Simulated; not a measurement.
# TaCuN2 (R-3m): one cell under locks on the spin (series 3), part 3 of 4

What does it cost to force the spins of TaCuN2 (R-3m) into other sizes and orders? Cell and atoms stay fixed.

DFT PBEsol+U (U_eff = 8 eV on Cu d, Ta d), plane waves, PAW, no spin–orbit coupling unless a run says so. The steps go on from the part before.

### 4 Total moment locked, 1.80 μB per cell

input.yaml reads:

```yaml
crystal:
  lattice:
    - [1.56800068, 0.90528562, 5.81266905]
    - [-1.56800068, 0.90528562, 5.81266905]
    - [0.0, -1.81057123, 5.81266905]
  atoms:
    - { symbol: Ta, position: [0.5, 0.5, 0.5], spin: 0.9 }
    - { symbol: Cu, position: [0.0, 0.0, 0.0], spin: 0.9 }
    - { symbol: "N", position: [0.119, 0.119, 0.119] }
    - { symbol: "N", position: [0.881, 0.881, 0.881] }
basis:
  ecutwfc: 420
  ecutrho_ratio: 4
kpoints:
  mp_grid: { grid: [7, 7, 7] }
hamiltonian:
  xc: pbesol
  hubbard:
    sites:
      - { site: 0, l: d, u_eff: 8.0, starting_ns: [{ spin: up, occupation_matrix: s0up }, { spin: down, occupation_matrix: s0down }] }
      - { site: 1, l: d, u_eff: 8.0, starting_ns: [{ spin: up, occupation_matrix: s1up }, { spin: down, occupation_matrix: s1down }] }
    occupation_matrices:
      s0up:
        matrix:
          - [0.02, 0.0, 0.0, 0.0, 0.0]
          - [0.0, 0.02, 0.0, 0.0, 0.0]
          - [0.0, 0.0, 0.55867, 0.47071, 0.0]
          - [0.0, 0.0, 0.47071, 0.43133, 0.0]
          - [0.0, 0.0, 0.0, 0.0, 0.02]
      s0down:
        matrix:
          - [0.02, 0.0, 0.0, 0.0, 0.0]
          - [0.0, 0.02, 0.0, 0.0, 0.0]
          - [0.0, 0.0, 0.02, 0.0, 0.0]
          - [0.0, 0.0, 0.0, 0.02, 0.0]
          - [0.0, 0.0, 0.0, 0.0, 0.02]
      s1up:
        matrix:
          - [0.97, 0.0, 0.0, 0.0, 0.0]
          - [0.0, 0.97, 0.0, 0.0, 0.0]
          - [0.0, 0.0, 0.97, 0.0, 0.0]
          - [0.0, 0.0, 0.0, 0.97, 0.0]
          - [0.0, 0.0, 0.0, 0.0, 0.97]
      s1down:
        matrix:
          - [0.02, 0.0, 0.0, 0.0, 0.0]
          - [0.0, 0.97, 0.0, 0.0, 0.0]
          - [0.0, 0.0, 0.97, 0.0, 0.0]
          - [0.0, 0.0, 0.0, 0.97, 0.0]
          - [0.0, 0.0, 0.0, 0.0, 0.97]
    ns_hold: { iters: 8 }
scf:
  occupations: { method: gaussian, width: 0.05 }
  lower_state_search: "off"
  max_iter: 150
output:
  forces: true
  stress: true
  eigenvalues: true
  populations: true
  hubbard: { sites: [{ site: 0, l: d }, { site: 1, l: d }] }
magnetization:
  spin_polarized: true
  initial_magnetization: 1.8
  spin_locking: { lock_magnetization: hard }
```

The typed matrices put 0.97 on the chosen orbitals and 0.02 on the others, and are held for 8 cycles. The lock stays on to the end, so the result is a constrained state.

Started as:

```sh
$ dft run input.yaml --threads 2 --pin off --max-ram 3072MiB --backend cpu --events-out ev --progress --plain --runs-dir out
```

Output:

```text
Warning: crystal.symmetry: narrowed to the stabiliser of the occupation matrices — unitary ops 12 → 4; lowered by the specified shell (site 0, l: d); largest admitted image defect 4.4e-16, smallest excluded 4.0e-1 — at a splitting's scale: the group the occupation matrices' own texture admits
Warning: output.stress: scf.convergence.dr2_threshold = 1e-7 eV (the SCF's general default) is looser than the 4e-10 eV advised for a printed stress (1e-10 eV for each atom of the cell: 4). What an SCF threshold leaves in a stress goes as its square root, and in the free energy as the threshold itself, and one threshold admits the most on a small cell: of the crystals measured, under no hybrid functional and no lock of the moments, on runs that ended without the residual-converged pass, on stresses that held no estimate of that error, the worst erred by over 100 MPa in a component at 1e-7 eV an atom and by under 5 at 1e-10. Set scf.convergence.dr2_threshold to 4e-10 eV or tighter. The threshold is an SCF's pass mark: one that does not reach it within its budget of iterations ends unconverged, or closes short of it on a stop that the run arms, and scf.convergence.dr2_threshold's page says what that costs each kind of run
Warning: RAYON_NUM_THREADS=2 ignored (pool sized by the plan → 2); use --threads N
basis.fft_grid_basis auto: the FFT boxes are laid along the combinations [[1, 0, -1], [0, 1, -1], [0, 0, 1]] of the cell's own vectors, 3.136, 3.136 and 6.088 Å long. The dense box has 24×24×45 points. Along the cell's own vectors, as sized, it would have 45×45×45, 3.52 times as many. Of the 12 symmetry operations that the crystal satisfies within crystal.symmetry.tolerance (time reversal apart; of a slab, those that keep its plane) the dense box along the cell's own vectors carries 12, and the one as laid loses 8 of those. basis.fft_grid_basis: typed keeps the cell's own vectors: state it where this run's energies or levels are differenced outside the engine with another run's, or held beside a run that keeps those vectors.
Ta: projections on atomic orbitals take those of the free atom [Kr 4d10 4f14] 5s2 5p6 5d3 6s2, of charge +0.00 (hamiltonian.pseudopotentials.projection_atoms); the dataset's partial waves leave at most 6.0e-5 of an orbital's norm unspanned inside its sphere
Cu: projections on atomic orbitals take those of the free atom [Ne] 3s2 3p6 3d10 4s1, of charge +0.00 (hamiltonian.pseudopotentials.projection_atoms); the dataset's partial waves leave at most 2.0e-6 of an orbital's norm unspanned inside its sphere
N: projections on atomic orbitals take those of the free atom [He] 2s2 2p3, of charge +0.00 (hamiltonian.pseudopotentials.projection_atoms); the dataset's partial waves leave at most 9.3e-9 of an orbital's norm unspanned inside its sphere
Engine: dft, aarch64-unknown-linux-gnu
Pseudopotentials: kind: paw
Pseudopotential: Ta, paw, valence charge 13, recommended cutoff 420 eV (normal), Ta.paw
Pseudopotential: Cu, paw, valence charge 19, recommended cutoff 420 eV (normal), Cu.paw
Pseudopotential: N, paw, valence charge 5, recommended cutoff 420 eV (normal), N.paw
Functional definition: PBEsol
  exchange = pbesol_x
  correlation = pbesol_c
Crystal: 4 atoms, lattice volume = 49.506 Å³
Basis set: ecut = 420 eV, 973 PW (Γ), FFT grids on a1−a3, a2−a3, a3, exchange–correlation on 48×48×90 points (8 copies of the dense FFT grid, shifted against one another)
Bands: 27, of which v1, the nominal top of the filled ones, is band 21 counted from 1 (20 counted from 0)
Symmetry: 4 space group operations
k-points: 100 of 343
Non-local potential: Ta, projectors of the file, l = 0: 3, l = 1: 2, l = 2: 2, l = 3: 1
Non-local potential: Cu, projectors of the file, l = 0: 3, l = 1: 2, l = 2: 3, l = 3: 1
Non-local potential: N, projectors of the file, l = 0: 2, l = 1: 2, l = 2: 1
PAW form: soft (Blöchl's): semilocal exchange-correlation on the pseudo side does not see the compensation charge
PAW frozen core: Ta, regenerated for the run's functional, and the local potential with it (the file was generated under x = pbe(κ = 0.804, μ = 0.2195149727645171), c = pbe(β = 0.06672455060314922))
PAW frozen core: Cu, regenerated for the run's functional, and the local potential with it (the file was generated under x = pbe(κ = 0.804, μ = 0.2195149727645171), c = pbe(β = 0.06672455060314922))
PAW frozen core: N, regenerated for the run's functional, and the local potential with it (the file was generated under x = pbe(κ = 0.804, μ = 0.2195149727645171), c = pbe(β = 0.06672455060314922))
PAW one-centre angular grid: Ta, 590 points (default); XC on 64 Gauss nodes
PAW one-centre angular grid: Cu, 590 points (default); XC on 64 Gauss nodes
PAW one-centre angular grid: N, 110 points (default); XC on 64 Gauss nodes
Initial density: superposition of atomic densities (chi_scale 0.1, normalization cell, long waves kept (reshape's long-wave potential 0.09 eV rms))
Starting moments: Σ|m| = 1.8 μB on 2 of 4 sites
Initial wavefunctions: pseudopotential atomic-orbital guess
Functional: x = pbesol(κ = 0.804, μ = 0.12345679012345678), c = pbesol(β = 0.046)
SCF iter   1: F=—  HF=-17142.621167 eV  |F-HF|=—  |Δ(HF+E_count)|=         —  Δρ=1.22e-1 (↑9.84e-2 ↓1.22e-1)  dr2=2.07e1  dr2_m=5.42e-1  M=1.800 μB ∫|m|=1.970 μB  β_m=0.30  ethr=3.10e-3  ⟨swp⟩=6.0  Hψ=21098  notcnv=0
preconditioner: auto → Kerker (q_TF=auto, 2.655 Å⁻¹)  [metal: Δε(μ)=0.033 eV  Ē_g=11.985 eV  σ=0.050 eV  W_gap=0.35  n_scr=16 (ndim 8)  ℏωp=26.9 eV  f_vac=0.000  D(μ)=1.09/eV (n_scr^D=2)]
spin=Collinear: Kerker preconditioning applied to the charge; magnetization (m = ρ↑ − ρ↓) channel mixes plain (no charge-response kernel on spin).
SCF iter   2: F=—  HF=-17139.103368 eV  |F-HF|=—  |Δ(HF+E_count)|=    3.52e0  Δρ=6.40e-2 (↑5.00e-2 ↓6.40e-2)  dr2=6.13e0  dr2_m=2.38e-1  M=1.800 μB ∫|m|=1.973 μB  β_m=0.45  ethr=3.10e-3  ⟨swp⟩=2.7  Hψ=12453  notcnv=0  defer=228
SCF iter   3: F=—  HF=-17137.823876 eV  |F-HF|=—  |Δ(HF+E_count)|=    1.28e0  Δρ=2.53e-2 (↑2.31e-2 ↓2.53e-2)  dr2=9.74e-1  dr2_m=2.30e-2  M=1.800 μB ∫|m|=1.973 μB  β_m=0.48  ethr=3.10e-3  ⟨swp⟩=2.2  Hψ=10599  notcnv=0  defer=238
SCF iter   4: F=—  HF=-17137.657057 eV  |F-HF|=—  |Δ(HF+E_count)|=   1.67e-1  Δρ=1.21e-2 (↑9.59e-3 ↓1.21e-2)  dr2=1.15e-1  dr2_m=1.06e-2  M=1.800 μB ∫|m|=1.924 μB  β_m=0.60  ethr=2.32e-3  ⟨swp⟩=2.0  Hψ=10077  notcnv=0  defer=238
SCF iter   5: F=—  HF=-17137.647760 eV  |F-HF|=—  |Δ(HF+E_count)|=   9.30e-3  Δρ=4.23e-3 (↑3.11e-3 ↓4.23e-3)  dr2=2.27e-2  dr2_m=1.57e-3  M=1.800 μB ∫|m|=1.912 μB  β_m=0.80  ethr=2.74e-4  ⟨swp⟩=2.1  Hψ=9773  notcnv=0  defer=236
SCF iter   6: F=—  HF=-17137.655355 eV  |F-HF|=—  |Δ(HF+E_count)|=   7.59e-3  Δρ=8.07e-3 (↑8.24e-4 ↓8.07e-3)  dr2=3.90e-2  dr2_m=6.56e-3  M=1.800 μB ∫|m|=1.874 μB  β_m=0.78  ethr=5.40e-5  ⟨swp⟩=2.1  Hψ=8340  notcnv=0  defer=236
SCF iter   7: F=—  HF=-17137.651215 eV  |F-HF|=—  |Δ(HF+E_count)|=   4.14e-3  Δρ=1.61e-3 (↑4.21e-4 ↓1.61e-3)  dr2=9.46e-4  dr2_m=2.35e-4  M=1.800 μB ∫|m|=1.891 μB  β_m=0.80  ethr=5.40e-5  ⟨swp⟩=2.0  Hψ=8607  notcnv=0  defer=236
SCF iter   8: F=—  HF=-17137.651710 eV  |F-HF|=—  |Δ(HF+E_count)|=   4.95e-4  Δρ=5.51e-4 (↑1.74e-4 ↓5.51e-4)  dr2=2.56e-4  dr2_m=2.51e-5  M=1.800 μB ∫|m|=1.891 μB  β_m=0.90  ethr=2.25e-6  ⟨swp⟩=2.0  Hψ=6947  notcnv=0  defer=236
SCF iter   9: F=—  HF=-17137.651720 eV  |F-HF|=—  |Δ(HF+E_count)|=   1.03e-5  Δρ=6.81e-5 (↑3.85e-5 ↓6.81e-5)  dr2=6.01e-6  dr2_m=3.19e-7  M=1.800 μB ∫|m|=1.890 μB  β_m=0.90  ethr=6.10e-7  ⟨swp⟩=2.2  Hψ=6693  notcnv=0  defer=236
Mixer restart at iter 9: flushing history
[... 14 lines left out ...]
SCF iter  24: F=—  HF=-17142.113754 eV  |F-HF|=—  |Δ(HF+E_count)|=   2.60e-5  Δρ=3.29e-4 (↑3.29e-4 ↓1.50e-4)  dr2=7.72e-5  dr2_m=9.12e-6  M=1.800 μB ∫|m|=1.800 μB  β_m=0.76  ethr=1.43e-8  ⟨swp⟩=4.0  Hψ=14520  notcnv=0  defer=230
SCF iter  25: F=—  HF=-17142.113849 eV  |F-HF|=—  |Δ(HF+E_count)|=   9.55e-5  Δρ=1.52e-4 (↑1.52e-4 ↓1.29e-4)  dr2=3.87e-5  dr2_m=2.38e-6  M=1.800 μB ∫|m|=1.800 μB  β_m=0.67  ethr=1.43e-8  ⟨swp⟩=2.8  Hψ=11172  notcnv=0  defer=230
SCF iter  26: F=—  HF=-17142.113862 eV  |F-HF|=—  |Δ(HF+E_count)|=   1.24e-5  Δρ=4.24e-5 (↑4.24e-5 ↓1.88e-5)  dr2=1.92e-6  dr2_m=2.41e-7  M=1.800 μB ∫|m|=1.800 μB  β_m=0.84  ethr=1.43e-8  ⟨swp⟩=2.3  Hψ=9157  notcnv=0  defer=230
iter 27 did not close the SCF: its close was put off for a magnetic moment that had not settled (scf_convergence_deferred on its scf_iter line)
SCF iter  27: F=-17142.113864 eV  HF=-17142.113864 eV  |F-HF|=2.85e-8  |Δ(HF+E_count)|=   1.92e-6  Δρ=9.03e-6 (↑9.03e-6 ↓7.50e-6)  dr2=7.91e-8  dr2_m=1.04e-8  M=1.800 μB ∫|m|=1.800 μB  β_m=0.92  ethr=2.38e-10  ⟨swp⟩=9.4  Hψ=27388  notcnv=0
iter 28 did not close the SCF: its close was put off for a magnetic moment that had not settled (scf_convergence_deferred on its scf_iter line)
SCF iter  28: F=-17142.113864 eV  HF=-17142.113864 eV  |F-HF|=2.99e-8  |Δ(HF+E_count)|=   1.53e-7  Δρ=5.14e-6 (↑5.14e-6 ↓1.16e-6)  dr2=8.28e-9  dr2_m=2.64e-9  M=1.800 μB ∫|m|=1.800 μB  β_m=0.96  ethr=1.88e-10  ⟨swp⟩=2.5  Hψ=18050  notcnv=0
iter 29 did not close the SCF: its close was put off for a magnetic moment that had not settled (scf_convergence_deferred on its scf_iter line)
SCF iter  29: F=-17142.113864 eV  HF=-17142.113864 eV  |F-HF|=1.87e-8  |Δ(HF+E_count)|=   1.05e-7  Δρ=4.39e-6 (↑4.39e-6 ↓1.02e-6)  dr2=7.37e-9  dr2_m=2.14e-9  M=1.800 μB ∫|m|=1.800 μB  β_m=0.98  ethr=1.97e-11  ⟨swp⟩=2.0  Hψ=18521  notcnv=0
SCF iter  30: F=-17142.113864 eV  HF=-17142.113864 eV  |F-HF|=3.84e-9  |Δ(HF+E_count)|=   1.21e-7  Δρ=2.43e-6 (↑2.43e-6 ↓1.77e-6)  dr2=4.51e-9  dr2_m=5.80e-10  M=1.800 μB ∫|m|=1.800 μB  ethr=1.75e-11  ⟨swp⟩=2.0  Hψ=19478  notcnv=0
WARN: hamiltonian.hubbard: on 2 of 4 specified blocks the occupation matrix of this SCF's result fails the test of the specified filling. At site 0 ↑ (sites count from 0 in the list of atoms of the cell that this SCF solves) the least filled combination of the orbitals specified full has occupation 0.381, and the fullest combination of the orbitals specified empty has occupation 0.841; the filling counts as kept where the first is at least 0.75 and exceeds the second by more than 0.25. The same holds at site 1 ↓. The state of this SCF's result may not hold the specified filling, though these bounds can also misjudge a state that does. This warning does not say which state is lower in energy, or whether the specified filling is a self-consistent state at all; see hamiltonian.hubbard.sites[].starting_ns, Limitations, and scf.initial_density.shell_occupations in the input reference
SCF 1 converged in 30 iterations: F = -17142.113864 eV  dr2 = 4.51e-9
SCF converged after 30 iterations
Stability checked in part: among states of this total moment the steps that led to this state did not find it unstable. No probe was made; neither looks for a lower state of another moment (fixed_total_moment; see scf.lower_state_search)
Magnetization: 1.8000 μB (21.9000 up, 20.1000 down)
Absolute magnetization: 1.8004 μB (∫|ρ↑−ρ↓|, with the PAW one-centre terms)
Spin contamination: 0.0195 ħ² per cell (⟨S²⟩ above its minimum at these occupations)
Per-site moments (μB) at R_I (Å): [(0.3119808330080191, 0.8218052957907437), (0.11168365520676049, 0.8559881759756249), (0.32455654526876637, 0.8218052957907439), (0.3245565452687664, 0.8218052957907437)]
Free energy (F): -17142.113864 eV
Harris-Foulkes:  -17142.113864 eV  (|F-HF|=3.84e-9)
Internal energy: -17142.111830 eV  (E = F + TS)
E sigma→0 (E₀):  -17142.112847 eV
Entropy (-TS):   -0.002035 eV (-0.509 meV/atom)
Fermi energy:    12.851991 (↑ 14.222700, ↓ 11.481282) eV
--- Per-component energies (eV) ---
  E_band       = -590.821511
  E_kinetic    = 940.387764
  E_local      = -6095.295940  (includes V_loc(G=0)·N_el)
  E_nonlocal   = 518.753511
  E_hartree    = 2590.740644
  E_xc         = -424.620371
  E_vxc        = -470.439733  (∫ρ·V_xc dr)
  E_hubbard    = 7.802408  (on-site DFT+U / exact-exchange correction)
  E_vhub       = -36.695379  (the Hubbard potential's part of the band-sum identity)
  E_paw        = -10158.794789  (= ΣΔE_a)
  E_vpaw       = -629.013903  (= ΣTr[D̂ρ^β])
  E_aug_tail   = 0.000500  (compensation charges beyond the density's cutoff)
  E_ewald      = -4521.561603
  E_core_change = 0.476046  (= ΣΔE_core)
  E_smearing   = -0.002035  (= −TS)
  E_closure    = -0.000000  (closes the sum)
  Σ components = -17142.113864   (vs F -17142.113864, Δ=0.00e0)
--- Specified on-site occupations, and those of the state reported ---
  electrons in the specified blocks: 9.9000 specified, 13.0750 found
  site 1 (l=d) ↓: largest change of an orbital's occupation 0.8994; electrons 3.9000 specified, 4.8861 found; spectral distance 0.9005
  site 0 (l=d) ↑: largest change of an orbital's occupation 0.8214; electrons 1.0500 specified, 1.9767 found; spectral distance 0.5774
  site 0 (l=d) ↓: largest change of an orbital's occupation 0.3646; electrons 0.1000 specified, 1.2640 found; spectral distance 0.5745
  site 1 (l=d) ↑: largest change of an orbital's occupation 0.0285; electrons 4.8500 specified, 4.9482 found; spectral distance 0.0568
--- Forces (eV/Å), atoms counted from 1 ---
  atom   1  Ta     0.00000000     0.00000000     0.00000000
  atom   2  Cu     0.00000000     0.00000000     0.00000000
  atom   3  N      0.00000000     0.00032264    -5.17039687
  atom   4  N      0.00000000    -0.00032264     5.17039687
  max |Σ_I F_I| component: 5.42e-20 eV/Å
--- Stress (GPa, compression-positive) ---
       46.641387       0.000000       0.000000
        0.000000      46.638050      -0.001577
        0.000000      -0.001571      11.443824
  P = ⅓ Tr σ = 34.9078 GPa (349.078 kbar)
--- Band table (eV; the first three rows and the last of 200) ---
  k-point 0 ↑: bands = ["-97.6184", "-55.5489", "-55.2093", "-55.1658", "-55.1658", "-22.1808", "-22.1348", "-22.1347", "-4.8697", "-0.4212", "4.2490", "6.0237", "6.0237", "7.3719", "7.7328", "7.7328", "8.1455", "8.1455", "9.7796", "11.6874", "11.6874", "13.3354", "15.7638", "16.3801", "16.3802", "20.2615", "22.6453"]
  k-point 1 ↑: bands = ["-97.6176", "-55.5328", "-55.2091", "-55.1671", "-55.1661", "-22.3010", "-22.1672", "-22.1539", "-4.3264", "-0.7749", "4.5926", "6.0820", "6.3338", "7.4837", "7.6943", "7.8257", "8.1399", "8.1488", "10.2075", "10.7233", "11.2364", "13.5560", "15.5807", "16.7770", "17.0503", "19.9173", "22.8541"]
  k-point 2 ↑: bands = ["-97.6161", "-55.5022", "-55.2087", "-55.1700", "-55.1668", "-22.6475", "-22.2405", "-22.0978", "-3.1021", "-1.3828", "5.4784", "6.3133", "7.0282", "7.3994", "7.6985", "8.0246", "8.0398", "8.1632", "9.0662", "10.5938", "11.2899", "14.0427", "14.8071", "17.2175", "18.0157", "19.6483", "21.3003"]
  k-point 99 ↓: bands = ["-97.5030", "-55.2312", "-55.0807", "-55.0798", "-55.0501", "-22.0275", "-21.9075", "-21.5152", "-3.4233", "-0.4469", "6.3962", "6.9571", "7.7507", "7.7781", "7.9449", "8.0292", "8.0465", "8.1205", "9.6243", "11.4807", "12.0423", "14.9726", "17.4960", "17.5432", "18.9823", "20.9478", "21.6616"]
Occupation matrices written to <dir>
--- Löwdin populations: 4 sites ---
  site symbol       q [e]    m [muB]
     0     Ta     11.6808     0.7477
     1     Cu     18.5681     0.1919
     2      N      5.7927     0.4130
     3      N      5.7927     0.4130
  spilling = 0.003945 (of n_electrons = 42.000000)
--- Occupation matrices: 2 shells (run DFT+U table (all-electron-ortho-atomic); ε = 5.12e-3) ---
  Ta0 d_5D: site group D3d (-3m)
  Ta0 d_5D up     Tr n = 1.9767  λ = 0.186 0.186 0.382 0.382 0.841  [2× x2-y2 0.25 Eg(1.00) | 2× yz 0.25 Eg(1.00) | z2 1.00 A1g(1.00)]
  Ta0 d_5D dn     Tr n = 1.2640  λ = 0.137 0.179 0.179 0.385 0.385  [z2 1.00 A1g(1.00) | 2× xz 0.26 Eg(1.00) | 2× xy 0.26 Eg(1.00)]
  specified occupation → Ta0 d_5D up: matrix, ‖Δ‖_F = 1.0991, Tr Δ = -0.9267, displaced = 1.0525, d_λ = 0.5774; orbital distance = 1.4142
  specified occupation → Ta0 d_5D dn: matrix, ‖Δ‖_F = 0.5745, Tr Δ = -1.1640, displaced = 0.5820, d_λ = 0.5745; orbital distance = 0.0000
  Cu1 d_3D: site group D3d (-3m)
  Cu1 d_3D up     Tr n = 4.9482  λ = 0.957 0.997 0.997 0.999 0.999  [z2 1.00 A1g(1.00) | 4× xz 0.25 Eg(1.00)]
  Cu1 d_3D dn     Tr n = 4.8861  λ = 0.919 0.988 0.988 0.995 0.995  [z2 1.00 A1g(1.00) | 2× xz 0.50 Eg(1.00) | 2× xy 0.50 Eg(1.00)]
  specified occupation → Cu1 d_3D up: matrix, ‖Δ‖_F = 0.0568, Tr Δ = -0.0982, displaced = 0.0616, d_λ = 0.0568; orbital distance = 0.0000
  specified occupation → Cu1 d_3D dn: matrix, ‖Δ‖_F = 0.9005, Tr Δ = -0.9861, displaced = 0.4931, d_λ = 0.9005; orbital distance = 0.0000
  Tr n, λ and their labels are of the run-group-symmetrised matrices; stabiliser: 12 of 24 elements of G0×{1,Θ} (closed), max defect 4.6e-4 at τ = 1.1e-3
```

It took 31 s on 2 threads of Arm Neoverse V2, shared host; peak memory 0.64 GiB.

Result: no gap, pressure 34.9 GPa, moments in spheres Ta 0.31; Cu 0.11; N 0.32 μB, largest force component 5.17 eV/Å, 4 symmetry operations imposed. The program reports that the typed filling wasn't kept.

How the shells are filled (orbitals counted by the eigenvalues of the occupation matrices):

| shell | channel | electrons | over 0.8 | 0.2 to 0.8 | under 0.2 |
| --- | --- | --- | --- | --- | --- |
| Ta 5d (atom 1) | up | 1.98 | 1 | 2 | 2 |
| Ta 5d (atom 1) | down | 1.26 | 0 | 2 | 3 |
| Cu 3d (atom 2) | up | 4.95 | 5 | 0 | 0 |
| Cu 3d (atom 2) | down | 4.89 | 5 | 0 | 0 |

[end of part 3 of 4]
